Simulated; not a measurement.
# AlAsH (quartet): PBE, r2SCAN, PBE0, B3LYP, wB97M-V, B2PLYP over vertical spin and charge gaps, cc-pVTZ, part 2 of 3

Gaussian basis; cc-pVTZ, all electrons in the functionals, frozen cores in the correlation of double hybrids and RPA. Earlier steps stand in the parts before.

## 15. PBE0, charge 1, triplet

Contents of in.yaml:

```yaml
crystal:
  periodic: [false, false, false]
  atoms:
    - {symbol: Al, position_ang: [0.000000, 0.029431, 1.850804]}
    - {symbol: As, position_ang: [0.000000, -0.030581, -0.654394]}
    - {symbol: H, position_ang: [0.000000, 1.485283, -0.902155]}
basis:
  gaussian: {orbitals: cc-pVTZ}
total_charge: 1
magnetization: {spin_polarized: true, initial_magnetization: 2}
hamiltonian: {xc: {name: PBE0}}
output: {forces: true, orbitals: {seedname: orbitals}}
```

Command:

```console
> dft run in.yaml --threads 1 --pin off --events-out ev --progress --plain --max-ram 4096MiB --backend cpu
```

Standard output (excerpt; [...] marks lines left out):

```text
Functional definition: PBE0
  name "PBE0"
  cite "Adamo & Barone, J. Chem. Phys. 110, 6158 (1999) doi:10.1063/1.478522"
  cite "Perdew, Burke & Ernzerhof, Phys. Rev. Lett. 77, 3865 (1996) doi:10.1103/PhysRevLett.77.3865"
  parent pbe
[...]
769 factors; their error is unknown
[...]
mean field -67436.61471921 eV, -2478.2498807516 hartree, gradient 5.1e-5 eV, S^2 2.015959; 0 other end points of the search recorded, 0 dependent functions left out
[...]
reference -67436.61474623 eV, -2478.2498817446 hartree; 24, 22 occupied and 67, 69 virtual orbitals, 769 factors
Total energy: -67436.61474623 eV, -2478.2498817446 hartree
Atom 0 at     0.000000     0.029431     1.850804 Å, force    -0.000000     0.140087     0.298110 eV/Å
Atom 1 at     0.000000    -0.030581    -0.654394 Å, force     0.000000    -0.037585    -0.534571 eV/Å
Atom 2 at     0.000000     1.485283    -0.902155 Å, force     0.000000    -0.102502     0.236461 eV/Å
Dipole moment:    -0.000000     0.087071     1.002984 e Å
```

Run time: 2.7 s. Hardware: 1 thread of AMD EPYC 7R13, shared host.

From the report: ⟨S²⟩ of the determinant 2.016 (pure triplet: 2.00).

From charge 0, quartet: +5.913 eV.

## 16. PBE0, charge 1, quintet

Edit in.yaml of step 15 so:

```diff
@@ -9,3 +9,3 @@
 total_charge: 1
-magnetization: {spin_polarized: true, initial_magnetization: 2}
+magnetization: {spin_polarized: true, initial_magnetization: 4}
 hamiltonian: {xc: {name: PBE0}}
```

Same command.

Standard output (excerpt; [...] marks lines left out):

```text
Functional definition: PBE0
  name "PBE0"
  cite "Adamo & Barone, J. Chem. Phys. 110, 6158 (1999) doi:10.1063/1.478522"
  cite "Perdew, Burke & Ernzerhof, Phys. Rev. Lett. 77, 3865 (1996) doi:10.1103/PhysRevLett.77.3865"
  parent pbe
[...]
769 factors; their error is unknown
[...]
mean field -67432.60879823 eV, -2478.1026658710 hartree, gradient 6.7e-6 eV, S^2 6.002826; 1 other end points of the search recorded, 0 dependent functions left out
[...]
reference -67432.60882725 eV, -2478.1026669374 hartree; 25, 21 occupied and 66, 70 virtual orbitals, 769 factors
Total energy: -67432.60882725 eV, -2478.1026669374 hartree
Atom 0 at     0.000000     0.029431     1.850804 Å, force     0.000000    -0.622376     0.429682 eV/Å
Atom 1 at     0.000000    -0.030581    -0.654394 Å, force     0.000000     0.908092     0.569202 eV/Å
Atom 2 at     0.000000     1.485283    -0.902155 Å, force    -0.000000    -0.285716    -0.998885 eV/Å
Dipole moment:    -0.000000     0.116623     0.464471 e Å
```

It took 3.8 s on 1 thread of AMD EPYC 7R13, shared host.

From the report: ⟨S²⟩ of the determinant 6.003 (pure quintet: 6.00).

From charge 0, quartet: +9.919 eV.

## 17. B3LYP, charge 0, quartet

Contents of in.yaml:

```yaml
crystal:
  periodic: [false, false, false]
  atoms:
    - {symbol: Al, position_ang: [0.000000, 0.029431, 1.850804]}
    - {symbol: As, position_ang: [0.000000, -0.030581, -0.654394]}
    - {symbol: H, position_ang: [0.000000, 1.485283, -0.902155]}
basis:
  gaussian: {orbitals: cc-pVTZ}
magnetization: {spin_polarized: true, initial_magnetization: 3}
hamiltonian: {xc: {name: B3LYP}}
```

The command is unchanged.

Standard output (excerpt; [...] marks lines left out):

```text
Functional definition: B3LYP
  name "B3LYP"
  cite "Stephens, Devlin, Chabalowski & Frisch, J. Phys. Chem. 98, 11623 (1994) doi:10.1021/j100096a001"
  cite "Becke, Phys. Rev. A 38, 3098 (1988) doi:10.1103/PhysRevA.38.3098"
  cite "Lee, Yang & Parr, Phys. Rev. B 37, 785 (1988) doi:10.1103/PhysRevB.37.785"
  cite "Vosko, Wilk & Nusair, Can. J. Phys. 58, 1200 (1980) doi:10.1139/p80-159"
[...]
753 factors; their error is unknown
[...]
mean field -67454.65770792 eV, -2478.9129483568 hartree, gradient 5.1e-6 eV, S^2 3.756480; 4 other end points of the search recorded, 0 dependent functions left out
reference -67454.65790372 eV, -2478.9129555522 hartree; 25, 22 occupied and 66, 69 virtual orbitals, 753 factors
Total energy: -67454.65790372 eV, -2478.9129555522 hartree
```

Run time: 7 s. Hardware: 1 thread of AMD EPYC 7R13, shared host.

From the report: ⟨S²⟩ of the determinant 3.756 (pure quartet: 3.75).

## 18. B3LYP, charge 0, doublet

Edit in.yaml of step 17 so:

```diff
@@ -8,3 +8,3 @@
   gaussian: {orbitals: cc-pVTZ}
-magnetization: {spin_polarized: true, initial_magnetization: 3}
+magnetization: {spin_polarized: true, initial_magnetization: 1}
 hamiltonian: {xc: {name: B3LYP}}
```

Launched as before.

Standard output (excerpt; [...] marks lines left out):

```text
Functional definition: B3LYP
  name "B3LYP"
  cite "Stephens, Devlin, Chabalowski & Frisch, J. Phys. Chem. 98, 11623 (1994) doi:10.1021/j100096a001"
  cite "Becke, Phys. Rev. A 38, 3098 (1988) doi:10.1103/PhysRevA.38.3098"
  cite "Lee, Yang & Parr, Phys. Rev. B 37, 785 (1988) doi:10.1103/PhysRevB.37.785"
  cite "Vosko, Wilk & Nusair, Can. J. Phys. 58, 1200 (1980) doi:10.1139/p80-159"
[...]
753 factors; their error is unknown
[...]
mean field -67456.35524625 eV, -2478.9753317397 hartree, gradient 4.9e-6 eV, S^2 0.752909; 6 other end points of the search recorded, 0 dependent functions left out
reference -67456.35543697 eV, -2478.9753387486 hartree; 24, 23 occupied and 67, 68 virtual orbitals, 753 factors
Total energy: -67456.35543697 eV, -2478.9753387486 hartree
```

Wall time 13 s (1 thread of AMD EPYC 7R13, shared host); peak memory 0.34 GiB.

From the report: ⟨S²⟩ of the determinant 0.753 (pure doublet: 0.75).

From charge 0, quartet: -1.698 eV.

## 19. B3LYP, charge 0, sextet

Edit in.yaml of step 18 so:

```diff
@@ -8,3 +8,3 @@
   gaussian: {orbitals: cc-pVTZ}
-magnetization: {spin_polarized: true, initial_magnetization: 1}
+magnetization: {spin_polarized: true, initial_magnetization: 5}
 hamiltonian: {xc: {name: B3LYP}}
```

The command is unchanged.

Standard output (excerpt; [...] marks lines left out):

```text
Functional definition: B3LYP
  name "B3LYP"
  cite "Stephens, Devlin, Chabalowski & Frisch, J. Phys. Chem. 98, 11623 (1994) doi:10.1021/j100096a001"
  cite "Becke, Phys. Rev. A 38, 3098 (1988) doi:10.1103/PhysRevA.38.3098"
  cite "Lee, Yang & Parr, Phys. Rev. B 37, 785 (1988) doi:10.1103/PhysRevB.37.785"
  cite "Vosko, Wilk & Nusair, Can. J. Phys. 58, 1200 (1980) doi:10.1139/p80-159"
[...]
753 factors; their error is unknown
[...]
mean field -67450.23245895 eV, -2478.7503234569 hartree, gradient 8.5e-5 eV, S^2 8.752620; 0 other end points of the search recorded, 0 dependent functions left out
reference -67450.23265873 eV, -2478.7503307984 hartree; 26, 21 occupied and 65, 70 virtual orbitals, 753 factors
Total energy: -67450.23265873 eV, -2478.7503307984 hartree
```

It took 2.3 s on 1 thread of AMD EPYC 7R13, shared host.

From the report: ⟨S²⟩ of the determinant 8.753 (pure sextet: 8.75).

From charge 0, quartet: +4.425 eV.

## 20. B3LYP, charge 1, triplet

Edit in.yaml of step 19 so:

```diff
@@ -8,3 +8,4 @@
   gaussian: {orbitals: cc-pVTZ}
-magnetization: {spin_polarized: true, initial_magnetization: 5}
+total_charge: 1
+magnetization: {spin_polarized: true, initial_magnetization: 2}
 hamiltonian: {xc: {name: B3LYP}}
```

The command is unchanged.

Standard output (excerpt; [...] marks lines left out):

```text
Functional definition: B3LYP
  name "B3LYP"
  cite "Stephens, Devlin, Chabalowski & Frisch, J. Phys. Chem. 98, 11623 (1994) doi:10.1021/j100096a001"
  cite "Becke, Phys. Rev. A 38, 3098 (1988) doi:10.1103/PhysRevA.38.3098"
  cite "Lee, Yang & Parr, Phys. Rev. B 37, 785 (1988) doi:10.1103/PhysRevB.37.785"
  cite "Vosko, Wilk & Nusair, Can. J. Phys. 58, 1200 (1980) doi:10.1139/p80-159"
[...]
753 factors; their error is unknown
[...]
mean field -67448.87847325 eV, -2478.7005653999 hartree, gradient 1.7e-5 eV, S^2 2.010046; 0 other end points of the search recorded, 0 dependent functions left out
reference -67448.87867407 eV, -2478.7005727801 hartree; 24, 22 occupied and 67, 69 virtual orbitals, 753 factors
Total energy: -67448.87867407 eV, -2478.7005727801 hartree
```

Run time: 2.6 s. Hardware: 1 thread of AMD EPYC 7R13, shared host.

From the report: ⟨S²⟩ of the determinant 2.010 (pure triplet: 2.00).

From charge 0, quartet: +5.779 eV.

## 21. B3LYP, charge 1, quintet

Edit in.yaml of step 20 so:

```diff
@@ -9,3 +9,3 @@
 total_charge: 1
-magnetization: {spin_polarized: true, initial_magnetization: 2}
+magnetization: {spin_polarized: true, initial_magnetization: 4}
 hamiltonian: {xc: {name: B3LYP}}
```

The command is unchanged.

Standard output (excerpt; [...] marks lines left out):

```text
Functional definition: B3LYP
  name "B3LYP"
  cite "Stephens, Devlin, Chabalowski & Frisch, J. Phys. Chem. 98, 11623 (1994) doi:10.1021/j100096a001"
  cite "Becke, Phys. Rev. A 38, 3098 (1988) doi:10.1103/PhysRevA.38.3098"
  cite "Lee, Yang & Parr, Phys. Rev. B 37, 785 (1988) doi:10.1103/PhysRevB.37.785"
  cite "Vosko, Wilk & Nusair, Can. J. Phys. 58, 1200 (1980) doi:10.1139/p80-159"
[...]
753 factors; their error is unknown
[...]
mean field -67444.55516185 eV, -2478.5416866365 hartree, gradient 1.0e-5 eV, S^2 6.002022; 1 other end points of the search recorded, 0 dependent functions left out
reference -67444.55536567 eV, -2478.5416941267 hartree; 25, 21 occupied and 66, 70 virtual orbitals, 753 factors
Total energy: -67444.55536567 eV, -2478.5416941267 hartree
```

It took 3.2 s on 1 thread of AMD EPYC 7R13, shared host.

From the report: ⟨S²⟩ of the determinant 6.002 (pure quintet: 6.00).

From charge 0, quartet: +10.103 eV.

## 22. wB97M-V, charge 0, quartet

Edit in.yaml of step 21 so:

```diff
@@ -8,4 +8,4 @@
   gaussian: {orbitals: cc-pVTZ}
-total_charge: 1
-magnetization: {spin_polarized: true, initial_magnetization: 4}
-hamiltonian: {xc: {name: B3LYP}}
+magnetization: {spin_polarized: true, initial_magnetization: 3}
+hamiltonian: {xc: {name: wB97M-V}}
+output: {forces: true, orbitals: {seedname: orbitals}}
```

The command is unchanged.

Standard output:

```text
Functional definition: wB97M-V
  name "wB97M-V"
  cite "Mardirossian & Head-Gordon, J. Chem. Phys. 144, 214110 (2016) doi:10.1063/1.4952647"
  cite "Becke, J. Chem. Phys. 107, 8554 (1997) doi:10.1063/1.475007"
  cite "Vydrov & Van Voorhis, J. Chem. Phys. 133, 244103 (2010) doi:10.1063/1.3521275"
  # Of w^i u^j: cxij and so on, Table III.
  parameter omega = 0.3/bohr
  parameter cx = 0.15
  parameter cx01 = 1.007
  parameter cx10 = 0.259
  parameter css00 = 0.443
  parameter css04 = -1.437
  parameter css10 = -4.535
  parameter css20 = -3.390
  parameter css43 = 4.278
  parameter cos00 = 1.000
  parameter cos10 = 1.358
  parameter cos20 = 2.924
  parameter cos21 = -8.812
  parameter cos60 = -1.390
  parameter cos61 = 9.142
  parameter b = 6.0
  parameter c = 0.01
  gx(w, u) = 1 - cx + cx01*u + cx10*w
  gss(w, u) = css00 + css04*u^4 + css10*w + css20*w^2 + css43*w^4*u^3
  gos(w, u) = cos00 + cos10*w + (cos20 + cos21*u)*w^2 + (cos60 + cos61*u)*w^6
  exchange = spin_sum(e_x_unif_sr(omega)*gx(b97_w, b97_u_x)) + cx*exact_x_sr(omega) + exact_x_lr(omega)
  correlation = spin_sum(e_c_pw_mod_same_spin*gss(b97_w, b97_u_same))
      + integral(e_c_pw_mod_opposite_spin*gos(b97_w_opposite, b97_u_opposite)) + vv10(b, c)
725 factors; their error is unknown
147 factors; integrals over basis functions are off by at most 6.5e-5 eV
mean field evaluation 1: about -67448.0853 eV, gradient 6.3e0 eV
mean field evaluation 2: about -67448.4880 eV, gradient 2.6e0 eV
mean field evaluation 4: about -67448.5997 eV, gradient 4.8e-1 eV
mean field evaluation 8: about -67448.6210 eV, gradient 7.3e-2 eV
mean field evaluation 16: about -67448.8800 eV, gradient 5.4e-4 eV
mean field -67448.87998895 eV, -2478.7006211010 hartree, gradient 9.9e-6 eV, S^2 3.760055; 1 other end points of the search recorded, 0 dependent functions left out
the calculation of the forces begins
reference -67448.88002258 eV, -2478.7006223369 hartree; 25, 22 occupied and 66, 69 virtual orbitals, 725 factors
Total energy: -67448.88002258 eV, -2478.7006223369 hartree
Atom 0 at     0.000000     0.029431     1.850804 Å, force    -0.000000    -0.001755     0.178619 eV/Å
Atom 1 at     0.000000    -0.030581    -0.654394 Å, force     0.000000     0.130431    -0.189677 eV/Å
Atom 2 at     0.000000     1.485283    -0.902155 Å, force    -0.000000    -0.128676     0.011058 eV/Å
Dipole moment:    -0.000000     0.053758    -0.051191 e Å
```

It took 25 s on 1 thread of AMD EPYC 7R13, shared host; peak memory 0.44 GiB.

From the report: ⟨S²⟩ of the determinant 3.760 (pure quartet: 3.75).

## 23. wB97M-V, charge 0, doublet

Edit in.yaml of step 22 so:

```diff
@@ -8,4 +8,4 @@
   gaussian: {orbitals: cc-pVTZ}
-magnetization: {spin_polarized: true, initial_magnetization: 3}
+magnetization: {spin_polarized: true, initial_magnetization: 1}
 hamiltonian: {xc: {name: wB97M-V}}
-output: {forces: true, orbitals: {seedname: orbitals}}
+output: {orbitals: {seedname: orbitals}}
```

The command is unchanged.

Standard output (excerpt; [...] marks lines left out):

```text
Functional definition: wB97M-V
  name "wB97M-V"
  cite "Mardirossian & Head-Gordon, J. Chem. Phys. 144, 214110 (2016) doi:10.1063/1.4952647"
  cite "Becke, J. Chem. Phys. 107, 8554 (1997) doi:10.1063/1.475007"
  cite "Vydrov & Van Voorhis, J. Chem. Phys. 133, 244103 (2010) doi:10.1063/1.3521275"
  # Of w^i u^j: cxij and so on, Table III.
[...]
  gx(w, u) = 1 - cx + cx01*u + cx10*w
[...]
      + integral(e_c_pw_mod_opposite_spin*gos(b97_w_opposite, b97_u_opposite)) + vv10(b, c)
725 factors; their error is unknown
147 factors; integrals over basis functions are off by at most 6.5e-5 eV
[...]
mean field -67450.77263302 eV, -2478.7701744879 hartree, gradient 3.8e-6 eV, S^2 0.752835; 2 other end points of the search recorded, 0 dependent functions left out
reference -67450.77266762 eV, -2478.7701757592 hartree; 24, 23 occupied and 67, 68 virtual orbitals, 725 factors
Total energy: -67450.77266762 eV, -2478.7701757592 hartree
```

It took 38 s on 1 thread of AMD EPYC 7R13, shared host; peak memory 0.41 GiB.

From the report: ⟨S²⟩ of the determinant 0.753 (pure doublet: 0.75).

From charge 0, quartet: -1.893 eV.

## 24. wB97M-V, charge 0, sextet

Edit in.yaml of step 23 so:

```diff
@@ -8,4 +8,4 @@
   gaussian: {orbitals: cc-pVTZ}
-magnetization: {spin_polarized: true, initial_magnetization: 1}
+magnetization: {spin_polarized: true, initial_magnetization: 5}
 hamiltonian: {xc: {name: wB97M-V}}
-output: {orbitals: {seedname: orbitals}}
+output: {forces: true, orbitals: {seedname: orbitals}}
```

The command is unchanged.

Standard output:

```text
Functional definition: wB97M-V
  name "wB97M-V"
  cite "Mardirossian & Head-Gordon, J. Chem. Phys. 144, 214110 (2016) doi:10.1063/1.4952647"
  cite "Becke, J. Chem. Phys. 107, 8554 (1997) doi:10.1063/1.475007"
  cite "Vydrov & Van Voorhis, J. Chem. Phys. 133, 244103 (2010) doi:10.1063/1.3521275"
  # Of w^i u^j: cxij and so on, Table III.
  parameter omega = 0.3/bohr
  parameter cx = 0.15
  parameter cx01 = 1.007
  parameter cx10 = 0.259
  parameter css00 = 0.443
  parameter css04 = -1.437
  parameter css10 = -4.535
  parameter css20 = -3.390
  parameter css43 = 4.278
  parameter cos00 = 1.000
  parameter cos10 = 1.358
  parameter cos20 = 2.924
  parameter cos21 = -8.812
  parameter cos60 = -1.390
  parameter cos61 = 9.142
  parameter b = 6.0
  parameter c = 0.01
  gx(w, u) = 1 - cx + cx01*u + cx10*w
  gss(w, u) = css00 + css04*u^4 + css10*w + css20*w^2 + css43*w^4*u^3
  gos(w, u) = cos00 + cos10*w + (cos20 + cos21*u)*w^2 + (cos60 + cos61*u)*w^6
  exchange = spin_sum(e_x_unif_sr(omega)*gx(b97_w, b97_u_x)) + cx*exact_x_sr(omega) + exact_x_lr(omega)
  correlation = spin_sum(e_c_pw_mod_same_spin*gss(b97_w, b97_u_same))
      + integral(e_c_pw_mod_opposite_spin*gos(b97_w_opposite, b97_u_opposite)) + vv10(b, c)
725 factors; their error is unknown
147 factors; integrals over basis functions are off by at most 6.5e-5 eV
mean field evaluation 1: about -67442.7835 eV, gradient 9.5e0 eV
mean field evaluation 2: about -67443.5248 eV, gradient 7.3e0 eV
mean field evaluation 4: about -67444.0128 eV, gradient 1.3e0 eV
mean field evaluation 8: about -67444.2196 eV, gradient 8.7e-2 eV
mean field evaluation 16: about -67444.4804 eV, gradient 6.7e-4 eV
mean field -67444.48044113 eV, -2478.5389407007 hartree, gradient 3.4e-5 eV, S^2 8.752607; 0 other end points of the search recorded, 0 dependent functions left out
the calculation of the forces begins
reference -67444.48047425 eV, -2478.5389419180 hartree; 26, 21 occupied and 65, 70 virtual orbitals, 725 factors
Total energy: -67444.48047425 eV, -2478.5389419180 hartree
Atom 0 at     0.000000     0.029431     1.850804 Å, force    -0.000000    -0.500513     1.191710 eV/Å
Atom 1 at     0.000000    -0.030581    -0.654394 Å, force    -0.000000     0.846872    -0.373963 eV/Å
Atom 2 at     0.000000     1.485283    -0.902155 Å, force    -0.000000    -0.346359    -0.817747 eV/Å
Dipole moment:    -0.000000     0.056916    -0.686624 e Å
```

Run time: 10 s. Hardware: 1 thread of AMD EPYC 7R13, shared host; peak memory 0.34 GiB.

From the report: ⟨S²⟩ of the determinant 8.753 (pure sextet: 8.75).

From charge 0, quartet: +4.400 eV.

## 25. wB97M-V, charge 1, triplet

Edit in.yaml of step 24 so:

```diff
@@ -8,3 +8,4 @@
   gaussian: {orbitals: cc-pVTZ}
-magnetization: {spin_polarized: true, initial_magnetization: 5}
+total_charge: 1
+magnetization: {spin_polarized: true, initial_magnetization: 2}
 hamiltonian: {xc: {name: wB97M-V}}
```

Same command.

Standard output:

```text
Functional definition: wB97M-V
  name "wB97M-V"
  cite "Mardirossian & Head-Gordon, J. Chem. Phys. 144, 214110 (2016) doi:10.1063/1.4952647"
  cite "Becke, J. Chem. Phys. 107, 8554 (1997) doi:10.1063/1.475007"
  cite "Vydrov & Van Voorhis, J. Chem. Phys. 133, 244103 (2010) doi:10.1063/1.3521275"
  # Of w^i u^j: cxij and so on, Table III.
  parameter omega = 0.3/bohr
  parameter cx = 0.15
  parameter cx01 = 1.007
  parameter cx10 = 0.259
  parameter css00 = 0.443
  parameter css04 = -1.437
  parameter css10 = -4.535
  parameter css20 = -3.390
  parameter css43 = 4.278
  parameter cos00 = 1.000
  parameter cos10 = 1.358
  parameter cos20 = 2.924
  parameter cos21 = -8.812
  parameter cos60 = -1.390
  parameter cos61 = 9.142
  parameter b = 6.0
  parameter c = 0.01
  gx(w, u) = 1 - cx + cx01*u + cx10*w
  gss(w, u) = css00 + css04*u^4 + css10*w + css20*w^2 + css43*w^4*u^3
  gos(w, u) = cos00 + cos10*w + (cos20 + cos21*u)*w^2 + (cos60 + cos61*u)*w^6
  exchange = spin_sum(e_x_unif_sr(omega)*gx(b97_w, b97_u_x)) + cx*exact_x_sr(omega) + exact_x_lr(omega)
  correlation = spin_sum(e_c_pw_mod_same_spin*gss(b97_w, b97_u_same))
      + integral(e_c_pw_mod_opposite_spin*gos(b97_w_opposite, b97_u_opposite)) + vv10(b, c)
725 factors; their error is unknown
147 factors; integrals over basis functions are off by at most 6.5e-5 eV
mean field evaluation 1: about -67441.3717 eV, gradient 1.3e1 eV
mean field evaluation 2: about -67442.5951 eV, gradient 1.0e1 eV
mean field evaluation 4: about -67443.0868 eV, gradient 5.1e-1 eV
mean field evaluation 8: about -67443.3558 eV, gradient 1.4e-1 eV
mean field evaluation 16: about -67443.3566 eV, gradient 6.0e-4 eV
mean field -67443.35657726 eV, -2478.4976394654 hartree, gradient 3.7e-5 eV, S^2 2.012776; 0 other end points of the search recorded, 0 dependent functions left out
the calculation of the forces begins
reference -67443.35661508 eV, -2478.4976408553 hartree; 24, 22 occupied and 67, 69 virtual orbitals, 725 factors
Total energy: -67443.35661508 eV, -2478.4976408553 hartree
Atom 0 at     0.000000     0.029431     1.850804 Å, force    -0.000000     0.144277     0.611112 eV/Å
Atom 1 at     0.000000    -0.030581    -0.654394 Å, force     0.000000     0.100826    -0.865419 eV/Å
Atom 2 at     0.000000     1.485283    -0.902155 Å, force     0.000000    -0.245103     0.254307 eV/Å
Dipole moment:    -0.000000     0.076901     1.011747 e Å
```

It took 10 s on 1 thread of AMD EPYC 7R13, shared host; peak memory 0.33 GiB.

From the report: ⟨S²⟩ of the determinant 2.013 (pure triplet: 2.00).

From charge 0, quartet: +5.523 eV.

[end of part 2 of 3]
